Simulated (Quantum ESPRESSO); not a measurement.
# ErH under changes of volume

One of the cells (14.453 Å³/atom); the others are scaled copies at fixed shape and fractional positions:

```
Er H
1.0
     0.00000    2.43585    2.43585
     2.43585    0.00000    2.43585
     2.43585    2.43585    0.00000
Er H
1 1
Cartesian
  0.0000 0.0000 0.0000
  2.4358 2.4358 2.4358
```

The cell comes from a database or a generator and needn't be the stable form of this composition.

- Program: Quantum ESPRESSO 7.5
- Functional: PBE
- Potentials or basis: SSSP 1.3 efficiency PBE
- Cutoff: 816 eV
- Density cutoff: 6531 eV
- k mesh: 9 × 9 × 9
- Occupations: fermi-dirac, width 0.05 eV
- Spin: collinear spin, ferromagnetic start
- Starting moments: [3.0, 0.0] μB

| volume (Å³/atom) | energy over the lowest point (meV/atom) | pressure (GPa) |
| --- | --- | --- |
| 13.586 | 16.85 | 5.0 |
| 13.875 | 9.25 | 3.6 |
| 14.164 | ? | ? |
| 14.453 | 1.03 | 1.3 |
| 14.742 | 0.00 | 0.2 |
| 15.031 | 0.77 | -0.9 |

Task: What does the run at 14.164 Å³/atom give?

Result: Energy over the lowest point 4.05 meV/atom; pressure 2.4 GPa.

Worked out: A Birch-Murnaghan fit of order 3 (a polynomial in V^(-2/3)) to the other rows has its minimum at 14.76 Å³/atom with B0 = V·E''(V) = 51 GPa and B' = 3.8. It gives 4.05 meV/atom at 14.164 Å³/atom, against the run's 4.05, and -dE/dV = 2.3 GPa, against 2.4.

Energies are extrapolated to zero smearing.

Caveats: the magnetic or orbital state may not be the lowest; without U or exact exchange the f levels are misplaced, which can close gaps and shift moments and volumes.

Cost: 6 timed runs behind this (PBE single point; inputs of 2 atoms) took 84 s to 2.4 min of wall time each (median 92 s), on one thread of Intel Xeon Platinum 8488C (Sapphire Rapids). Launch command: `OMP_NUM_THREADS=1 pw.x -in pw.in > pw.out`. The hosts were shared with other jobs, which can slow a run.
